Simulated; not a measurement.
**Al: trial inputs**

Aim: change settings of a sound input for Al at random, sound and unsound, see how each run ends, and step back from each failure until it runs.

This is Al in the hcp structure; at room conditions it is fcc.

Method: DFT PBE, scalar-relativistic, plane waves, PAW for the reference; the trials change it, as their inputs show.

12 further runs of the same task are left out: 3 for a known fault of the program, 1 that didn't finish, 8 set aside as unsound or not needed.

### 1 The system as given

It takes space group P6_3/mmc (No. 194, hexagonal). The conventional cell has a = 2.812 Å, b = 2.812 Å, c = 4.867 Å, α = 90.00°, β = 90.00°, γ = 120.00°. Al (site symmetry -6m2) has 12 Al at 2.81 to 2.93 Å as nearest neighbours.

Structure file:

```
Al
1.0
     2.81246    0.00000    0.00000
    -1.40623    2.43566    0.00000
     0.00000    0.00000    4.86685
Al
2
Cartesian
  1.4062 0.8119 3.6501
  0.0000 1.6238 1.2167
```

Source of the structure: the Materials Project (structure only). It is taken as it stands there.

### 2 The reference input

File input.yaml:

```yaml
crystal:
  lattice:
    - [2.8124553515, 0.0, 0.0]
    - [-1.4062276757, 2.4356577814, 0.0]
    - [0.0, 0.0, 4.86685]
  atoms:
    - { symbol: Al, position: [0.66666667, 0.33333333, 0.75] }
    - { symbol: Al, position: [0.33333333, 0.66666667, 0.25] }
basis:
  ecutwfc: 420
kpoints:
  mp_grid: { grid: [9, 9, 6] }
hamiltonian:
  xc: pbe
scf:
  occupations: { method: gaussian, width: 0.1 }
output:
  forces: true
  stress: true
  eigenvalues: true
```

Its results, from an earlier run: -537.4692 eV/atom at zero smearing, pressure 0.15 GPa, largest force 0.000 eV/Å, no gap on the mesh, in 6 SCF cycles and 2.2 s.

The inputs are trials, many of them unsound on purpose. Their numbers show the effect of the settings and aren't properties of the material. Energies are extrapolated to zero smearing. Many trials also carry a cap on SCF cycles, which stays when other changes are undone.

### 3 Trial 1

File input.yaml:

```yaml
crystal:
  lattice:
    - [2.8124553515, 0.0, 0.0]
    - [-1.4062276757, 2.4356577814, 0.0]
    - [0.0, 0.0, 4.86685]
  atoms:
    - { symbol: Al, position: [1.2336666667, 1.2313333333, 1.717] }
    - { symbol: Al, position: [0.9003333333, 1.5646666667, 1.217] }
basis:
  ecutwfc: "23 Ha"
kpoints:
  mp_grid: { kspacing: 1.0 }
hamiltonian:
  xc: blyp
  dispersion: d3bj
scf:
  occupations: { method: gaussian, width: 0.016 }
  mixing: { ndim: 3 }
  initial_density: { chi_scale: 0, normalization: atom }
  eigensolver: { kind: davidson, full_accuracy: true }
  max_iter: 69
output:
  forces: true
  stress: true
  eigenvalues: true
```

The run is started by

```
$ dft run input.yaml --threads 1 --pin off --max-ram 1331MiB --backend cpu --events-out ev --progress --plain --runs-dir out
```

The program printed (excerpt; [...] marks lines left out):

```text
[...]
SCF converged after 5 iterations
Free energy (F): -1082.277753 eV
[...]
E sigma→0 (E₀):  -1082.276811 eV
Entropy (-TS):   -0.001884 eV (-0.942 meV/atom)
Fermi energy:    8.099115 eV
[...]
--- Forces (eV/Å), atoms counted from 1 ---
  atom   1  Al     0.00000000    -0.00000000     0.00000000
  atom   2  Al    -0.00000000     0.00000000    -0.00000000
[...]
--- Stress (GPa, compression-positive) ---
       -3.075387      -0.000000      -0.000000
       -0.000000      -3.075387      -0.000000
       -0.000000      -0.000000      -3.513352
  P = ⅓ Tr σ = -3.2214 GPa (-32.214 kbar)
--- Band table (eV; the first three rows and the last of 6) ---
  k-point 0: bands = ["-2.7392", "3.1399", "3.5963", "19.3204", "19.5641", "19.5641", "19.8552"]
[...]
```

Run time: 1.4 s. Hardware: 1 thread of an x86-64 CPU, shared host; peak memory 0.25 GiB.

The run converges in 5 SCF iterations on 6 irreducible k-points: pressure -3.22 GPa, no gap on the mesh.

### 4 Trial 2

File input.yaml:

```yaml
crystal:
  lattice:
    - [2.8124553515, 0.0, 0.0]
    - [-1.4062276757, 2.4356577814, 0.0]
    - [0.0, 0.0, 4.86685]
  atoms:
    - { symbol: Al, position: [0.6666666667, 0.3333333333, 0.75] }
    - { symbol: Al, position: [0.3333333333, 0.6666666667, 0.25] }
basis:
  ecutwfc: 420
kpoints:
  mp_grid: { grid: [3, 3, 2], shift: [0.5, 0.5, 0] }
hamiltonian:
  xc: revpbe
scf:
  occupations: { method: gaussian, width: 0.1 }
  algorithm: direct_min
  max_iter: 77
output:
  forces: true
  stress: true
  eigenvalues: true
  populations: true
```

The run is started by

```
$ dft run input.yaml --threads 1 --pin off --max-ram 1331MiB --backend cpu --events-out ev --progress --plain --runs-dir out
```

The program printed (excerpt; [...] marks lines left out):

```text
Warning: crystal.symmetry: narrowed to the stabiliser of the k-point mesh — unitary ops 24 → 8; excluded 16 operations that carry a point of the 3×3×2 mesh (shift [0.5, 0.5, 0]) off the mesh (the run samples exactly the mesh kpoints.mp_grid names, as under crystal.symmetry.detect: false, [...]
Warning: RAYON_NUM_THREADS=1 ignored (pool sized by the plan → 1); use --threads N
[...]
Pseudopotentials: kind: paw
Pseudopotential: Al, paw, valence charge 3, recommended cutoff 420 eV (normal), Al.paw
Functional definition: revPBE
[...]
Crystal: 2 atoms, lattice volume = 33.339 Å³
Basis set: ecut = 420 eV, 665 PW (Γ), exchange–correlation on 40×40×72 points (8 copies of the dense FFT grid, shifted against one another)
Bands: 7, of which v1, the nominal top of the filled ones, is band 3 counted from 1 (2 counted from 0)
Symmetry: 8 space group operations
k-points: 8 of 18
[...]
SCF iter   1: F=—  HF=-1079.290049 eV  |F-HF|=—  |Δ(HF+E_count)|=         —  Δρ=2.79e-3  dr2=2.97e-3  ethr=1.77e-3  ⟨swp⟩=9.4  Hψ=341  notcnv=1
[...]
SCF converged after 3 iterations
Stability not checked: this state was not tested for a lower state beside it, because a direct minimisation reached the state, and no test of it is asked (direct_minimisation; see scf.lower_state_search)
Free energy (F): -1079.289597 eV
[...]
E sigma→0 (E₀):  -1079.277074 eV
Entropy (-TS):   -0.025046 eV (-12.523 meV/atom)
Fermi energy:    7.586461 eV
[...]
--- Forces (eV/Å), atoms counted from 1 ---
  atom   1  Al    -0.05390336     0.03112112    -0.00000000
  atom   2  Al     0.05390336    -0.03112112     0.00000000
[...]
--- Stress (GPa, compression-positive) ---
       -8.098699      22.934574       0.000000
       22.934574      18.383865      -0.000000
        0.000000      -0.000000      -6.817012
  P = ⅓ Tr σ = 1.1561 GPa (11.561 kbar)
--- Band table (eV; the first three rows and the last of 8) ---
  k-point 0: bands = ["-1.0875", "4.8474", "5.0132", "10.7531", "10.9942", "16.1416", "16.1575"]
[...]
--- Löwdin populations: 2 sites ---
  site symbol       q [e]
     0     Al      2.9504
     1     Al      2.9504
  spilling = 0.016530 (of n_electrons = 6.000000)
```

Wall time 1.1 s (1 thread of an x86-64 CPU, shared host); peak memory 0.26 GiB.

The run converges in 3 SCF iterations on 8 irreducible k-points: pressure 1.16 GPa, largest force 0.062 eV/Å, no gap on the mesh. It warns that the mesh lowers the symmetry. Forces of this functional on these PAW sets can be off by 10 %.

### 5 Trial 3

File input.yaml:

```yaml
crystal:
  lattice:
    - [2.8124553515, 0.0, 0.0]
    - [-1.4062276757, 2.4356577814, 0.0]
    - [0.0, 0.0, 4.86685]
  atoms:
    - { symbol: Al, position: [1.4316666667, 0.9093333333, 0.844], spin: 4.0 }
    - { symbol: Al, position: [1.0983333333, 1.2426666667, 0.344] }
basis:
  ecutwfc: 420
kpoints:
  mp_grid: { grid: [3, 3, 2] }
hamiltonian:
  xc: revpbe
scf:
  occupations: { method: methfessel_paxton, width: 0.058 }
  lower_state_search: "off"
output:
  forces: true
  stress: true
  eigenvalues: true
  populations: true
magnetization:
  spin_polarized: true
```

The run is started by

```
$ dft run input.yaml --threads 1 --pin off --max-ram 1331MiB --backend cpu --events-out ev --progress --plain --runs-dir out
```

The program printed (excerpt; [...] marks lines left out):

```text
Warning: RAYON_NUM_THREADS=1 ignored (pool sized by the plan → 1); use --threads N
[...]
Pseudopotentials: kind: paw
Pseudopotential: Al, paw, valence charge 3, recommended cutoff 420 eV (normal), Al.paw
Functional definition: revPBE
[...]
Crystal: 2 atoms, lattice volume = 33.339 Å³
Basis set: ecut = 420 eV, 665 PW (Γ), exchange–correlation on 40×40×72 points (8 copies of the dense FFT grid, shifted against one another)
Bands: 9, of which v1, the nominal top of the filled ones, is band 3 counted from 1 (2 counted from 0)
Symmetry: 12 space group operations
Space group: P-6m2 (ITA 187), of the structure as read, at distance tolerance 3.2e-5 Å
Magnetic group: BNS 187.209 (UNI 1439), of the structure as read, at distance tolerance 3.2e-5 Å
k-points: 6 of 18 (time reversal used)
[...]
Starting moments: Σ|m| = 4 μB on 1 of 2 sites
[...]
Spin contamination: 0.0000 ħ² per cell (⟨S²⟩ above its minimum at these occupations)
Per-site moments (μB) at R_I (Å): [(0.03764609736731123, 1.1601378324917275), (0.037646449984767634, 1.1601378324917275)]
Free energy (F): -1078.991748 eV
[...]
E sigma→0 (E₀):  -1078.991340 eV
Entropy (-TS):   -0.001633 eV (-0.817 meV/atom)
Fermi energy:    7.723772 eV
[...]
--- Forces (eV/Å), atoms counted from 1 ---
  atom   1  Al     0.00000000     0.00000000     0.00000000
  atom   2  Al     0.00000000     0.00000000    -0.00000000
[...]
--- Stress (GPa, compression-positive) ---
        3.339383      -0.000000      -0.000000
       -0.000000       3.339383      -0.000000
       -0.000000      -0.000000       0.462737
  P = ⅓ Tr σ = 2.3805 GPa (23.805 kbar)
--- Band table (eV; the first three rows and the last of 12) ---
  k-point 0 ↑: bands = ["-3.1880", "2.8208", "3.0417", "18.9622", "19.3458", "19.3458", "19.4824", "19.4824", "20.3268"]
[...]
--- Löwdin populations: 2 sites ---
  site symbol       q [e]    m [muB]
     0     Al      2.9572     0.0601
     1     Al      2.9572     0.0601
  spilling = 0.014261 (of n_electrons = 6.000000)
```

Run time: 2.9 s. Hardware: 1 thread of an x86-64 CPU, shared host; peak memory 0.27 GiB.

The run converges in 18 SCF iterations on 6 irreducible k-points: pressure 2.38 GPa, no gap on the mesh, cell moment 0.13 μB. It warns that the starting moments were lost; that the state wasn't tested for a lower one.

### 6 Trial 4

File input.yaml:

```yaml
crystal:
  lattice:
    - [2.8124553515, 0.0, 0.0]
    - [-1.4062276757, 2.4356577814, 0.0]
    - [0.0, 0.0, 4.86685]
  atoms:
    - { symbol: Al, position: [0.6666666667, 0.3333333333, 0.75] }
    - { symbol: Al, position: [0.3333333333, 0.6666666667, 0.25] }
basis:
  ecutwfc: 420
kpoints:
  mp_grid: { grid: [3, 3, 1] }
hamiltonian:
  xc: pw91
  dispersion: none
scf:
  occupations: { method: smearing }
  max_iter: 82
output:
  forces: true
  stress: true
  eigenvalues: true
relax:
  adjacent_minimum: "off"
  f_tol: 0.006
  max_steps: 5
  cell: {}
```

The run is started by

```
$ dft run input.yaml --threads 1 --pin off --max-ram 1331MiB --backend cpu --events-out ev --progress --plain --runs-dir out
```

The program printed:

```text
Error: YAML parse error: error: line 14 column 7: hamiltonian.xc: unknown variant `pw91`, expected one of `lda`, `lda-pw`, `pw92`, `pbe`, `pbesol`, `rpbe`, `revpbe`, `blyp`, `pbe0`, `revpbe0`, `b3lyp`, `b3lyp5`, `hse06`, `wpbeh`, `hiss`, `lc_wpbe`, `cam_b3lyp`, `hf`, `r2scan`, `r2scanh`, `r2scan0`, `r2scan50`
  --> <input>:14:7
   |
12 |   mp_grid: { grid: [3, 3, 1] }
13 | hamiltonian:
14 |   xc: pw91
   |       ^ hamiltonian.xc: unknown variant `pw91`, expected one of `lda`, `lda-pw`, `pw92`, `pbe`, `pbesol`, `rpbe`, `revpbe`, `blyp`, `pbe0`, `revpbe0`, `b3lyp`, `b3lyp5`, `hse06`, `wpbeh`, `hiss`, `lc_wpbe`, `cam_b3lyp`, `hf`, `r2scan`, `r2scanh`, `r2scan0`, `r2scan50`
15 |   dispersion: none
16 | scf:
   |
```

Run time: 0.03 s. Hardware: 1 thread, shared host; peak memory 0.05 GiB.

The program refuses the input.

### 7 Trial 4, with the functional set back

Changes to input.yaml since step 6:

```diff
@@ -13,3 +13,3 @@
 hamiltonian:
-  xc: pw91
+  xc: pbe
   dispersion: none
```

The run is started by

```
$ dft run input.yaml --threads 1 --pin off --max-ram 1331MiB --backend cpu --events-out ev --progress --plain --runs-dir out
```

The program printed:

```text
Error: YAML parse error: error: line 17 column 26: unknown occupation method `smearing` (expected fermi_dirac | gaussian | methfessel_paxton | cold | fixed | tetrahedron | tetrahedron_uncorrected | explicit)
  --> <input>:17:26
   |
15 |   dispersion: none
16 | scf:
17 |   occupations: { method: smearing }
   |                          ^ unknown occupation method `smearing` (expected fermi_dirac | gaussian | methfessel_paxton | cold | fixed | tetrahedron | tetrahedron_uncorrected | explicit)
18 |   max_iter: 82
19 | output:
   |
```

Run time: 0.03 s. Hardware: 1 thread, shared host; peak memory 0.05 GiB.

The program refuses the input.

(Part 1 of 2 ends here.)
